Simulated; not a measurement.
# BAsH2 (singlet): PBE, BLYP, r2SCAN, B97M-V, PBE0, B3LYP, wB97M-V, B2PLYP over vertical spin and charge gaps, def2-QZVPP

Aim: run BAsH2 (singlet) with these functionals over vertical spin and charge gaps, and hold them against the top wave-function level at the same points.

Program: an electronic-structure code, Gaussian basis. Level of theory: def2-QZVPP, all electrons in the functionals, frozen cores in the correlation of double hybrids and RPA. These are calculated values, not measurements.

To be run: PBE, BLYP, r2SCAN, B97M-V, PBE0, B3LYP, wB97M-V, B2PLYP, at charge 0, singlet; charge 0, triplet; charge 1, doublet.

6 further runs of the same task are left out: 6 set aside as unsound or not needed.

## Step 1: What is computed

The geometry is a PBE0/def2-TZVP stationary point (not a proven minimum). No spin-orbit coupling is included. The filled d shell of As may be among the frozen orbitals whatever the setting's name suggests; the logs give the count.

4 atoms, charge 0, spin multiplicity 1.

Atoms are counted from 1 here; the program's logs count them from 0.

Bond lengths: B1–As2 2.007 Å, As2–H3 1.499 Å, As2–H4 1.499 Å. Angles: B1–As2–H3 126.7°, B1–As2–H4 126.7°, H3–As2–H4 106.5°.

No dispersion term is added; B97M-V, wB97M-V hold VV10 nonlocal correlation. B3LYP takes the VWN-RPA correlation.

The geometry shown and the zero of energy belong to the point charge 0, singlet. The yardstick, RCCSD(T), and other wave-function levels (R restricted, U unrestricted, valence and pair active spaces) come from earlier runs.

## Step 2: PBE, charge 0, singlet

in.yaml

```yaml
crystal:
  periodic: [false, false, false]
  atoms:
    - {symbol: B, position_ang: [0.000000, 0.000000, 1.780083]}
    - {symbol: As, position_ang: [0.000000, 0.000000, -0.226644]}
    - {symbol: H, position_ang: [0.000000, 1.200868, -1.123068]}
    - {symbol: H, position_ang: [0.000000, -1.200868, -1.123068]}
basis:
  gaussian: {orbitals: "def2-QZVPP.json"}
magnetization: {spin_polarized: true, initial_magnetization: 0}
hamiltonian: {xc: {name: PBE}}
output: {orbitals: {seedname: orbitals}}
```

On the command line:

```sh
> dft run in.yaml --threads 1 --pin off --events-out ev --progress --plain --max-ram 2393MiB
```

The program printed:

```text
Functional definition: PBE
  name "PBE"
  cite "Perdew, Burke & Ernzerhof, Phys. Rev. Lett. 77, 3865 (1996) doi:10.1103/PhysRevLett.77.3865"
  parent pbe
  parameter kappa = 0.804
  parameter beta = 0.06672455060314922
  exchange = pbe_x(kappa = kappa, mu = beta*pi^2/3)
  correlation = pbe_c(beta = beta)
812 factors; their error is unknown
mean field evaluation 1: about -61536.0464 eV, gradient 1.4e1 eV
mean field evaluation 2: about -61535.1030 eV, gradient 1.8e1 eV
mean field evaluation 4: about -61536.8900 eV, gradient 8.6e-1 eV
mean field evaluation 8: about -61536.8940 eV, gradient 2.1e-2 eV
mean field evaluation 16: about -61536.8908 eV, gradient 4.1e-1 eV
mean field evaluation 32: about -61536.8939 eV, gradient 1.5e-6 eV
mean field -61536.89394757 eV, -2261.4391413684 hartree, gradient 1.5e-6 eV, S^2 0.103753; 4 other end points of the search recorded, 0 dependent functions left out
reference -61536.89398537 eV, -2261.4391427573 hartree; 20, 20 occupied and 186, 186 virtual orbitals, 812 factors
Total energy: -61536.89398537 eV, -2261.4391427573 hartree
```

It took 12 s on 1 thread of Intel Xeon 6975P-C, shared host; peak memory 0.47 GiB.

From the report: ⟨S²⟩ of the determinant 0.104 (pure singlet: 0.00).

## Step 3: PBE, charge 0, triplet

Changes to in.yaml since step 2:

```diff
@@ -9,3 +9,3 @@
   gaussian: {orbitals: "def2-QZVPP.json"}
-magnetization: {spin_polarized: true, initial_magnetization: 0}
+magnetization: {spin_polarized: true, initial_magnetization: 2}
 hamiltonian: {xc: {name: PBE}}
```

The command is unchanged.

The program printed:

```text
Functional definition: PBE
  name "PBE"
  cite "Perdew, Burke & Ernzerhof, Phys. Rev. Lett. 77, 3865 (1996) doi:10.1103/PhysRevLett.77.3865"
  parent pbe
  parameter kappa = 0.804
  parameter beta = 0.06672455060314922
  exchange = pbe_x(kappa = kappa, mu = beta*pi^2/3)
  correlation = pbe_c(beta = beta)
812 factors; their error is unknown
mean field evaluation 1: about -61532.3510 eV, gradient 2.2e1 eV
mean field evaluation 2: about -61512.6471 eV, gradient 5.1e1 eV
mean field evaluation 4: about -61535.9016 eV, gradient 3.1e0 eV
mean field evaluation 8: about -61535.9739 eV, gradient 1.0e-1 eV
mean field evaluation 16: about -61535.9693 eV, gradient 1.3e-4 eV
mean field evaluation 32: about -61535.0142 eV, gradient 1.3e-1 eV
mean field -61535.96930049 eV, -2261.4051612151 hartree, gradient 2.4e-5 eV, S^2 2.042476; 3 other end points of the search recorded, 0 dependent functions left out
reference -61535.96934213 eV, -2261.4051627453 hartree; 21, 19 occupied and 185, 187 virtual orbitals, 812 factors
Total energy: -61535.96934213 eV, -2261.4051627453 hartree
```

It took 8.5 s on 1 thread of Intel Xeon 6975P-C, shared host; peak memory 0.41 GiB.

From the report: ⟨S²⟩ of the determinant 2.042 (pure triplet: 2.00).

From charge 0, singlet: +21.3 kcal/mol.

## Step 4: PBE, charge 1, doublet

Changes to in.yaml since step 3:

```diff
@@ -9,3 +9,4 @@
   gaussian: {orbitals: "def2-QZVPP.json"}
-magnetization: {spin_polarized: true, initial_magnetization: 2}
+total_charge: 1
+magnetization: {spin_polarized: true, initial_magnetization: 1}
 hamiltonian: {xc: {name: PBE}}
```

The command is unchanged.

The program printed:

```text
Functional definition: PBE
  name "PBE"
  cite "Perdew, Burke & Ernzerhof, Phys. Rev. Lett. 77, 3865 (1996) doi:10.1103/PhysRevLett.77.3865"
  parent pbe
  parameter kappa = 0.804
  parameter beta = 0.06672455060314922
  exchange = pbe_x(kappa = kappa, mu = beta*pi^2/3)
  correlation = pbe_c(beta = beta)
812 factors; their error is unknown
mean field evaluation 1: about -61525.2140 eV, gradient 1.9e1 eV
mean field evaluation 2: about -61508.5062 eV, gradient 4.9e1 eV
mean field evaluation 4: about -61527.6501 eV, gradient 7.2e0 eV
mean field evaluation 8: about -61528.0318 eV, gradient 1.2e-1 eV
mean field evaluation 16: about -61528.0321 eV, gradient 2.3e-4 eV
mean field evaluation 32: about -61526.8725 eV, gradient 8.1e-1 eV
mean field evaluation 64: about -61526.9991 eV, gradient 1.1e0 eV
mean field -61528.03207050 eV, -2261.1134733928 hartree, gradient 9.6e-6 eV, S^2 0.802974; 13 other end points of the search recorded, 0 dependent functions left out
reference -61528.03211213 eV, -2261.1134749226 hartree; 20, 19 occupied and 186, 187 virtual orbitals, 812 factors
Total energy: -61528.03211213 eV, -2261.1134749226 hartree
```

It took 17 s on 1 thread of Intel Xeon 6975P-C, shared host; peak memory 0.44 GiB.

From the report: ⟨S²⟩ of the determinant 0.803 (pure doublet: 0.75).

From charge 0, singlet: +204.4 kcal/mol.

## Step 5: BLYP, charge 0, singlet

Changes to in.yaml since step 4:

```diff
@@ -9,5 +9,3 @@
   gaussian: {orbitals: "def2-QZVPP.json"}
-total_charge: 1
-magnetization: {spin_polarized: true, initial_magnetization: 1}
-hamiltonian: {xc: {name: PBE}}
-output: {orbitals: {seedname: orbitals}}
+magnetization: {spin_polarized: true, initial_magnetization: 0}
+hamiltonian: {xc: {name: BLYP}}
```

The command is unchanged.

The program printed:

```text
Functional definition: BLYP
  name "BLYP"
  cite "Becke, Phys. Rev. A 38, 3098 (1988) doi:10.1103/PhysRevA.38.3098"
  cite "Lee, Yang & Parr, Phys. Rev. B 37, 785 (1988) doi:10.1103/PhysRevB.37.785"
  parameter beta = 0.0042
  parameter a = 0.04918
  parameter b = 0.132
  parameter c = 0.2533
  parameter d = 0.349
  exchange = b88_x(beta = beta)
  correlation = lyp_c(a = a, b = b, c = c, d = d)
812 factors; their error is unknown
mean field evaluation 1: about -61547.3441 eV, gradient 1.5e1 eV
mean field evaluation 2: about -61546.1988 eV, gradient 1.9e1 eV
mean field evaluation 4: about -61548.3303 eV, gradient 9.4e-1 eV
mean field evaluation 8: about -61548.3312 eV, gradient 1.0e-1 eV
mean field evaluation 16: about -61548.3312 eV, gradient 4.4e-5 eV
mean field -61548.33117227 eV, -2261.8594516236 hartree, gradient 8.9e-6 eV, S^2 0.000000; 1 other end points of the search recorded, 0 dependent functions left out
reference -61548.33146335 eV, -2261.8594623205 hartree; 20, 20 occupied and 186, 186 virtual orbitals, 812 factors
Total energy: -61548.33146335 eV, -2261.8594623205 hartree
```

Wall time 7 s (1 thread of Intel Xeon 6975P-C, shared host); peak memory 0.44 GiB.

From the report: ⟨S²⟩ of the determinant 0.000 (pure singlet: 0.00).

## Step 6: BLYP, charge 0, triplet

Changes to in.yaml since step 5:

```diff
@@ -9,3 +9,3 @@
   gaussian: {orbitals: "def2-QZVPP.json"}
-magnetization: {spin_polarized: true, initial_magnetization: 0}
+magnetization: {spin_polarized: true, initial_magnetization: 2}
 hamiltonian: {xc: {name: BLYP}}
```

Launched as before.

The program printed, shortened:

```text
Functional definition: BLYP
  name "BLYP"
  cite "Becke, Phys. Rev. A 38, 3098 (1988) doi:10.1103/PhysRevA.38.3098"
  cite "Lee, Yang & Parr, Phys. Rev. B 37, 785 (1988) doi:10.1103/PhysRevB.37.785"
[...]
812 factors; their error is unknown
[...]
mean field -61547.19548213 eV, -2261.8177157808 hartree, gradient 2.0e-5 eV, S^2 2.020442; 7 other end points of the search recorded, 0 dependent functions left out
reference -61547.19577277 eV, -2261.8177264616 hartree; 21, 19 occupied and 185, 187 virtual orbitals, 812 factors
Total energy: -61547.19577277 eV, -2261.8177264616 hartree
```

It took 16 s on 1 thread of Intel Xeon 6975P-C, shared host; peak memory 0.48 GiB.

From the report: ⟨S²⟩ of the determinant 2.020 (pure triplet: 2.00).

From charge 0, singlet: +26.2 kcal/mol.

## Step 7: BLYP, charge 1, doublet

Changes to in.yaml since step 6:

```diff
@@ -9,3 +9,4 @@
   gaussian: {orbitals: "def2-QZVPP.json"}
-magnetization: {spin_polarized: true, initial_magnetization: 2}
+total_charge: 1
+magnetization: {spin_polarized: true, initial_magnetization: 1}
 hamiltonian: {xc: {name: BLYP}}
```

Launched as before.

The program printed, shortened:

```text
Functional definition: BLYP
  name "BLYP"
  cite "Becke, Phys. Rev. A 38, 3098 (1988) doi:10.1103/PhysRevA.38.3098"
  cite "Lee, Yang & Parr, Phys. Rev. B 37, 785 (1988) doi:10.1103/PhysRevB.37.785"
[...]
812 factors; their error is unknown
[...]
mean field -61539.50961733 eV, -2261.5352654590 hartree, gradient 5.5e-6 eV, S^2 0.781461; 15 other end points of the search recorded, 0 dependent functions left out
reference -61539.50990980 eV, -2261.5352762072 hartree; 20, 19 occupied and 186, 187 virtual orbitals, 812 factors
Total energy: -61539.50990980 eV, -2261.5352762072 hartree
```

Wall time 28 s (1 thread of Intel Xeon 6975P-C, shared host); peak memory 0.53 GiB.

From the report: ⟨S²⟩ of the determinant 0.781 (pure doublet: 0.75).

From charge 0, singlet: +203.4 kcal/mol.

## Step 8: r2SCAN, charge 0, singlet

Changes to in.yaml since step 7:

```diff
@@ -9,4 +9,3 @@
   gaussian: {orbitals: "def2-QZVPP.json"}
-total_charge: 1
-magnetization: {spin_polarized: true, initial_magnetization: 1}
-hamiltonian: {xc: {name: BLYP}}
+magnetization: {spin_polarized: true, initial_magnetization: 0}
+hamiltonian: {xc: {name: r2SCAN}}
```

The command is unchanged.

The program printed, shortened:

```text
Functional definition: r2SCAN
  name "r2SCAN"
  cite "Furness, Kaplan, Ning, Perdew & Sun, J. Phys. Chem. Lett. 11, 8208 (2020) doi:10.1021/acs.jpclett.0c02405"
  cite "Furness, Kaplan, Ning, Perdew & Sun, J. Phys. Chem. Lett. 11, 9248 (2020) doi:10.1021/acs.jpclett.0c03077"
  parent r2scan
[...]
812 factors; their error is unknown
[...]
mean field -61546.41539267 eV, -2261.7890480219 hartree, gradient 3.2e-5 eV, S^2 0.394047; 2 other end points of the search recorded, 0 dependent functions left out
reference -61546.41540869 eV, -2261.7890486106 hartree; 20, 20 occupied and 186, 186 virtual orbitals, 812 factors
Total energy: -61546.41540869 eV, -2261.7890486106 hartree
```

Run time: 13 s. Hardware: 1 thread of Intel Xeon 6975P-C, shared host; peak memory 0.46 GiB.

From the report: ⟨S²⟩ of the determinant 0.394 (pure singlet: 0.00).

## Step 9: r2SCAN, charge 0, triplet

Changes to in.yaml since step 8:

```diff
@@ -9,3 +9,3 @@
   gaussian: {orbitals: "def2-QZVPP.json"}
-magnetization: {spin_polarized: true, initial_magnetization: 0}
+magnetization: {spin_polarized: true, initial_magnetization: 2}
 hamiltonian: {xc: {name: r2SCAN}}
```

Launched as before.

The program printed, shortened:

```text
Functional definition: r2SCAN
  name "r2SCAN"
  cite "Furness, Kaplan, Ning, Perdew & Sun, J. Phys. Chem. Lett. 11, 8208 (2020) doi:10.1021/acs.jpclett.0c02405"
  cite "Furness, Kaplan, Ning, Perdew & Sun, J. Phys. Chem. Lett. 11, 9248 (2020) doi:10.1021/acs.jpclett.0c03077"
  parent r2scan
[...]
812 factors; their error is unknown
[...]
mean field -61545.70779120 eV, -2261.7630441475 hartree, gradient 7.8e-5 eV, S^2 2.060514; 2 other end points of the search recorded, 0 dependent functions left out
reference -61545.70780892 eV, -2261.7630447987 hartree; 21, 19 occupied and 185, 187 virtual orbitals, 812 factors
Total energy: -61545.70780892 eV, -2261.7630447987 hartree
```

It took 12 s on 1 thread of Intel Xeon 6975P-C, shared host; peak memory 0.44 GiB.

From the report: ⟨S²⟩ of the determinant 2.061 (pure triplet: 2.00).

From charge 0, singlet: +16.3 kcal/mol.

## Step 10: r2SCAN, charge 1, doublet

Changes to in.yaml since step 9:

```diff
@@ -9,3 +9,4 @@
   gaussian: {orbitals: "def2-QZVPP.json"}
-magnetization: {spin_polarized: true, initial_magnetization: 2}
+total_charge: 1
+magnetization: {spin_polarized: true, initial_magnetization: 1}
 hamiltonian: {xc: {name: r2SCAN}}
```

Same command.

The program printed, shortened:

```text
Functional definition: r2SCAN
  name "r2SCAN"
  cite "Furness, Kaplan, Ning, Perdew & Sun, J. Phys. Chem. Lett. 11, 8208 (2020) doi:10.1021/acs.jpclett.0c02405"
  cite "Furness, Kaplan, Ning, Perdew & Sun, J. Phys. Chem. Lett. 11, 9248 (2020) doi:10.1021/acs.jpclett.0c03077"
  parent r2scan
[...]
812 factors; their error is unknown
[...]
mean field -61537.62280880 eV, -2261.4659265245 hartree, gradient 1.6e-5 eV, S^2 0.907466; 11 other end points of the search recorded, 0 dependent functions left out
reference -61537.62282440 eV, -2261.4659270979 hartree; 20, 19 occupied and 186, 187 virtual orbitals, 812 factors
Total energy: -61537.62282440 eV, -2261.4659270979 hartree
```

Wall time 28 s (1 thread of Intel Xeon 6975P-C, shared host); peak memory 0.46 GiB.

From the report: ⟨S²⟩ of the determinant 0.907 (pure doublet: 0.75).

From charge 0, singlet: +202.8 kcal/mol.

## Step 11: B97M-V, charge 0, singlet

Changes to in.yaml since step 10:

```diff
@@ -9,4 +9,3 @@
   gaussian: {orbitals: "def2-QZVPP.json"}
-total_charge: 1
-magnetization: {spin_polarized: true, initial_magnetization: 1}
-hamiltonian: {xc: {name: r2SCAN}}
+magnetization: {spin_polarized: true, initial_magnetization: 0}
+hamiltonian: {xc: {name: B97M-V}}
```

Same command.

The program printed, shortened:

```text
Functional definition: B97M-V
  name "B97M-V"
  cite "Mardirossian & Head-Gordon, J. Chem. Phys. 142, 074111 (2015) doi:10.1063/1.4907719"
  cite "Becke, J. Chem. Phys. 107, 8554 (1997) doi:10.1063/1.475007"
  cite "Vydrov & Van Voorhis, J. Chem. Phys. 133, 244103 (2010) doi:10.1063/1.3521275"
  # Of w^i u^j: cxij and so on, Table III.
[...]
  gx(w, u) = cx00 + cx01*u + cx02*u^2 + (cx10 + cx11*u)*w
  gss(w, u) = css00 + css02*u^2 + css10*w + (css32*w^3 + css42*w^4)*u^2
  gos(w, u) = cos00 + cos01*u + cos03*u^3 + cos10*w + cos32*w^3*u^2
[...]
      + integral(e_c_pw_mod_opposite_spin*gos(b97_w_opposite, b97_u_opposite)) + vv10(b, c)
812 factors; their error is unknown
[...]
mean field -61536.28966606 eV, -2261.4169344324 hartree, gradient 3.7e-6 eV, S^2 0.000000; 1 other end points of the search recorded, 0 dependent functions left out
reference -61536.28972130 eV, -2261.4169364623 hartree; 20, 20 occupied and 186, 186 virtual orbitals, 812 factors
Total energy: -61536.28972130 eV, -2261.4169364623 hartree
```

Run time: 22 s. Hardware: 1 thread of Intel Xeon 6975P-C, shared host; peak memory 0.55 GiB.

From the report: ⟨S²⟩ of the determinant 0.000 (pure singlet: 0.00).

## Step 12: B97M-V, charge 0, triplet

Changes to in.yaml since step 11:

```diff
@@ -9,3 +9,3 @@
   gaussian: {orbitals: "def2-QZVPP.json"}
-magnetization: {spin_polarized: true, initial_magnetization: 0}
+magnetization: {spin_polarized: true, initial_magnetization: 2}
 hamiltonian: {xc: {name: B97M-V}}
```

The command is unchanged.

The program printed, shortened:

```text
Functional definition: B97M-V
  name "B97M-V"
  cite "Mardirossian & Head-Gordon, J. Chem. Phys. 142, 074111 (2015) doi:10.1063/1.4907719"
  cite "Becke, J. Chem. Phys. 107, 8554 (1997) doi:10.1063/1.475007"
  cite "Vydrov & Van Voorhis, J. Chem. Phys. 133, 244103 (2010) doi:10.1063/1.3521275"
  # Of w^i u^j: cxij and so on, Table III.
[...]
  gx(w, u) = cx00 + cx01*u + cx02*u^2 + (cx10 + cx11*u)*w
  gss(w, u) = css00 + css02*u^2 + css10*w + (css32*w^3 + css42*w^4)*u^2
  gos(w, u) = cos00 + cos01*u + cos03*u^3 + cos10*w + cos32*w^3*u^2
[...]
      + integral(e_c_pw_mod_opposite_spin*gos(b97_w_opposite, b97_u_opposite)) + vv10(b, c)
812 factors; their error is unknown
[...]
mean field -61535.23416382 eV, -2261.3781454404 hartree, gradient 6.7e-5 eV, S^2 2.063380; 5 other end points of the search recorded, 0 dependent functions left out
reference -61535.23422479 eV, -2261.3781476812 hartree; 21, 19 occupied and 185, 187 virtual orbitals, 812 factors
Total energy: -61535.23422479 eV, -2261.3781476812 hartree
```

Run time: 28 s. Hardware: 1 thread of Intel Xeon 6975P-C, shared host; peak memory 0.52 GiB.

From the report: ⟨S²⟩ of the determinant 2.063 (pure triplet: 2.00).

From charge 0, singlet: +24.3 kcal/mol.

## Step 13: B97M-V, charge 1, doublet

Changes to in.yaml since step 12:

```diff
@@ -9,3 +9,4 @@
   gaussian: {orbitals: "def2-QZVPP.json"}
-magnetization: {spin_polarized: true, initial_magnetization: 2}
+total_charge: 1
+magnetization: {spin_polarized: true, initial_magnetization: 1}
 hamiltonian: {xc: {name: B97M-V}}
```

Launched as before.

The program printed, shortened:

```text
Functional definition: B97M-V
  name "B97M-V"
  cite "Mardirossian & Head-Gordon, J. Chem. Phys. 142, 074111 (2015) doi:10.1063/1.4907719"
  cite "Becke, J. Chem. Phys. 107, 8554 (1997) doi:10.1063/1.475007"
  cite "Vydrov & Van Voorhis, J. Chem. Phys. 133, 244103 (2010) doi:10.1063/1.3521275"
  # Of w^i u^j: cxij and so on, Table III.
[...]
  gx(w, u) = cx00 + cx01*u + cx02*u^2 + (cx10 + cx11*u)*w
  gss(w, u) = css00 + css02*u^2 + css10*w + (css32*w^3 + css42*w^4)*u^2
  gos(w, u) = cos00 + cos01*u + cos03*u^3 + cos10*w + cos32*w^3*u^2
[...]
      + integral(e_c_pw_mod_opposite_spin*gos(b97_w_opposite, b97_u_opposite)) + vv10(b, c)
812 factors; their error is unknown
[...]
mean field -61527.35007196 eV, -2261.0884104089 hartree, gradient 1.7e-5 eV, S^2 0.852891; 13 other end points of the search recorded, 0 dependent functions left out
reference -61527.35013224 eV, -2261.0884126242 hartree; 20, 19 occupied and 186, 187 virtual orbitals, 812 factors
Total energy: -61527.35013224 eV, -2261.0884126242 hartree
```

Wall time 71 s (1 thread of Intel Xeon 6975P-C, shared host); peak memory 0.62 GiB.

From the report: ⟨S²⟩ of the determinant 0.853 (pure doublet: 0.75).

From charge 0, singlet: +206.2 kcal/mol.

## Step 14: PBE0, charge 0, singlet

Changes to in.yaml since step 13:

```diff
@@ -9,4 +9,4 @@
   gaussian: {orbitals: "def2-QZVPP.json"}
-total_charge: 1
-magnetization: {spin_polarized: true, initial_magnetization: 1}
-hamiltonian: {xc: {name: B97M-V}}
+magnetization: {spin_polarized: true, initial_magnetization: 0}
+hamiltonian: {xc: {name: PBE0}}
+output: {orbitals: {seedname: orbitals}}
```

Same command.

The program printed:

```text
Functional definition: PBE0
  name "PBE0"
  cite "Adamo & Barone, J. Chem. Phys. 110, 6158 (1999) doi:10.1063/1.478522"
  cite "Perdew, Burke & Ernzerhof, Phys. Rev. Lett. 77, 3865 (1996) doi:10.1103/PhysRevLett.77.3865"
  parent pbe
  parameter a = 0.25
  parameter kappa = 0.804
  parameter beta = 0.06672455060314922
  exchange = (1 - a)*pbe_x(kappa = kappa, mu = beta*pi^2/3) + a*exact_x
  correlation = pbe_c(beta = beta)
881 factors; their error is unknown
mean field evaluation 1: about -61538.1993 eV, gradient 8.3e0 eV
mean field evaluation 2: about -61538.4083 eV, gradient 4.7e0 eV
mean field evaluation 4: about -61538.5015 eV, gradient 5.5e-1 eV
mean field evaluation 8: about -61538.6413 eV, gradient 7.1e-3 eV
mean field evaluation 16: about -61538.6599 eV, gradient 3.8e-1 eV
mean field evaluation 32: about -61538.6413 eV, gradient 2.0e-5 eV
mean field -61538.66197531 eV, -2261.5041151894 hartree, gradient 1.7e-5 eV, S^2 0.211317; 5 other end points of the search recorded, 0 dependent functions left out
reference -61538.66200401 eV, -2261.5041162440 hartree; 20, 20 occupied and 186, 186 virtual orbitals, 881 factors
Total energy: -61538.66200401 eV, -2261.5041162440 hartree
```

Run time: 19 s. Hardware: 1 thread of Intel Xeon 6975P-C, shared host; peak memory 0.63 GiB.

From the report: ⟨S²⟩ of the determinant 0.211 (pure singlet: 0.00).

## Step 15: PBE0, charge 0, triplet

Changes to in.yaml since step 14:

```diff
@@ -9,3 +9,3 @@
   gaussian: {orbitals: "def2-QZVPP.json"}
-magnetization: {spin_polarized: true, initial_magnetization: 0}
+magnetization: {spin_polarized: true, initial_magnetization: 2}
 hamiltonian: {xc: {name: PBE0}}
```

Launched as before.

The program printed:

```text
Functional definition: PBE0
  name "PBE0"
  cite "Adamo & Barone, J. Chem. Phys. 110, 6158 (1999) doi:10.1063/1.478522"
  cite "Perdew, Burke & Ernzerhof, Phys. Rev. Lett. 77, 3865 (1996) doi:10.1103/PhysRevLett.77.3865"
  parent pbe
  parameter a = 0.25
  parameter kappa = 0.804
  parameter beta = 0.06672455060314922
  exchange = (1 - a)*pbe_x(kappa = kappa, mu = beta*pi^2/3) + a*exact_x
  correlation = pbe_c(beta = beta)
881 factors; their error is unknown
mean field evaluation 1: about -61535.4179 eV, gradient 1.5e1 eV
mean field evaluation 2: about -61529.4700 eV, gradient 3.1e1 eV
mean field evaluation 4: about -61536.6571 eV, gradient 1.9e0 eV
mean field evaluation 8: about -61536.7028 eV, gradient 1.2e-1 eV
mean field evaluation 16: about -61536.8420 eV, gradient 3.7e-4 eV
mean field evaluation 32: about -61536.6729 eV, gradient 1.3e0 eV
mean field -61537.80688197 eV, -2261.4726910887 hartree, gradient 3.2e-5 eV, S^2 2.046305; 2 other end points of the search recorded, 0 dependent functions left out
reference -61537.80691346 eV, -2261.4726922459 hartree; 21, 19 occupied and 185, 187 virtual orbitals, 881 factors
Total energy: -61537.80691346 eV, -2261.4726922459 hartree
```

Run time: 14 s. Hardware: 1 thread of Intel Xeon 6975P-C, shared host; peak memory 0.48 GiB.

From the report: ⟨S²⟩ of the determinant 2.046 (pure triplet: 2.00).

From charge 0, singlet: +19.7 kcal/mol.

(Part 1 of 2 ends here.)
